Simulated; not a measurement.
**SF6: geometry at several levels**

The task, for SF6: geometry at several levels.

Program: an electronic-structure code. Level of theory: the levels named in each step. These are calculated values, not measurements.

## Step 1: The structure to begin with

Bond lengths: F1–S2 1.590 Å, S2–F3 1.590 Å, S2–F4 1.590 Å, S2–F5 1.590 Å, S2–F6 1.590 Å, S2–F7 1.590 Å. Angles (14 of 15 angles, heavy atoms first): F1–S2–F3 90.0°, F1–S2–F4 90.0°, F1–S2–F5 90.0°, F1–S2–F6 90.0°, F1–S2–F7 180.0°, F3–S2–F4 90.0°, F3–S2–F5 90.0°, F3–S2–F6 180.0°, F3–S2–F7 90.0°, F4–S2–F5 180.0°, F4–S2–F6 90.0°, F4–S2–F7 90.0°, F5–S2–F6 90.0°, F5–S2–F7 90.0°.

Structure file:

```xyz
7

F    -0.4317    1.2067   -0.9417
S     0.0001    0.0000    0.0000
F     1.4696    0.6003    0.0960
F     0.4285   -0.8440   -1.2781
F    -0.4282    0.8444    1.2779
F    -1.4697   -0.6003   -0.0956
F     0.4317   -1.2067    0.9417
```

## Step 2: A rough first relaxation, PBE-D4/def2-SVP

Contents of input.yaml:

```yaml
crystal:
  periodic: [false, false, false]
  atoms:
    - { symbol: F, position_ang: [-0.43166, 1.20673, -0.94173] }
    - { symbol: S, position_ang: [7.0e-05, -4.0e-05, -3.0e-05] }
    - { symbol: F, position_ang: [1.46964, 0.60028, 0.09598] }
    - { symbol: F, position_ang: [0.4285, -0.84396, -1.27809] }
    - { symbol: F, position_ang: [-0.42822, 0.84444, 1.27786] }
    - { symbol: F, position_ang: [-1.46966, -0.6003, -0.09557] }
    - { symbol: F, position_ang: [0.43166, -1.20673, 0.94173] }
basis:
  gaussian: { orbitals: def2-SVP }
hamiltonian:
  xc: pbe
  dispersion: d4
relax:
  f_tol: 0.03
  max_steps: 200
```

On the command line:

```console
dft run input.yaml --threads 4 --pin off --max-ram 10240MiB --backend cpu --events-out ev --progress --plain --runs-dir out
```

Further steps of the session: Relaxation, r2SCAN-D4/def2-TZVPP; Relaxation, B3LYP-D4/def2-TZVPP.

Before running it: what results should come out? Wanted: F1–S2 at B3LYP-D4/def2-TZVPP; S2–F3 at B3LYP-D4/def2-TZVPP; S2–F4 at B3LYP-D4/def2-TZVPP.

The runs gave:

| quantity | value |
| --- | --- |
| F1–S2 at B3LYP-D4/def2-TZVPP | 1.578 Å |
| S2–F3 at B3LYP-D4/def2-TZVPP | 1.578 Å |
| S2–F4 at B3LYP-D4/def2-TZVPP | 1.578 Å |

What this shows: The F–S distance spreads over 0.003 Å, from r2SCAN-D4/def2-TZVPP (shortest) to B3LYP-D4/def2-TZVPP.

**Sources of the measured values.**

The fluorine K-edge absorption of SF₆ gas was measured by photoion yield, with the photon energy calibrated against the Kγ line of helium-like oxygen. The first resonance, a₁g, lies at 688.448 ± 0.06 eV [1]. Earlier measurements tabulated with it fall within about 0.6 eV on either side [1]. Further peaks follow at 692.082, 694.217 and 696.296 eV, each ± 0.06 eV [1], and a t₂g resonance at 699.446 eV [3]. The middle three are blends, so each maximum is better compared with a simulated band than with a single transition. The accompanying TDDFT spectrum was shifted to match the first resonance [3], and therefore does not test its absolute energy.

For F 1s ionisation, an earlier XPS value of 694.6 eV is quoted beside an edge energy about 2.4 eV higher from the calibrated work [1]. The XPS value is the closer to the usual figure of about 695 eV. If it holds, the 696.296 eV peak lies above the threshold.

Hard X-ray photoelectron spectra of the gas show states with two 1s holes and one electron promoted to an empty valence orbital. Relative to the neutral ground state, the fluorine peaks lie near 1478.5 and 1485.0 eV, and the sulphur peak near 5168.5 eV with a shoulder near 5171.0 eV, all ± 0.7 eV [4]. Relativity raises the sulphur energies appreciably, so a calculation must include it.

Potassium-ion energy loss in K + SF₆ collisions gives vertical electron affinities of −2.77 ± 0.14 and −6.33 ± 0.10 eV from fitted peaks [2]. The second is related to a dissociative attachment resonance near 5.4 eV that yields F⁻, a mismatch of 0.9 eV being considered acceptable [2].

A weak feature at lower energy loss gives 0.95 ± 0.11 eV, attributed to intact SF₆⁻ and found to agree with earlier adiabatic affinities [2]. Its reading as a vertical affinity is doubtful, because the S–F bonds lengthen markedly on attachment. An earlier adiabatic value of 0.32 ± 0.15 eV at 0 K, also quoted there [2], is far below the usual value of about 1.0 eV.

Sources

[1] "A new benchmark of soft X-ray transition energies of Ne, CO2, and SF6: paving a pathway towards ppm accuracy" (2022, doi:10.1140/epjd/s10053-022-00355-0)
[2] "SF6 Negative Ion Formation in Charge Transfer Experiments" (2024, doi:10.3390/molecules29174118)
[3] "A new benchmark of soft X-ray transition energies of Ne, CO$_2$, and SF$_6$: paving a pathway towards ppm accuracy" (2022, arXiv:2203.03725)
[4] "Cationic double K-hole pre-edge states of CS2 and SF6" (2017, doi:10.1038/s41598-017-13607-6)

Cost: 3 timed runs behind this (inputs of 7 atoms) took 5.6 to 44 s of wall time each, on 4 threads of Arm Neoverse N1. Among them: B3LYP-D4/def2-TZVPP relaxation, 37 s; r2SCAN-D4/def2-TZVPP relaxation, 44 s. The times give a sense of scale, and aren't a controlled comparison. The hosts were shared with other jobs. The program was a development build.
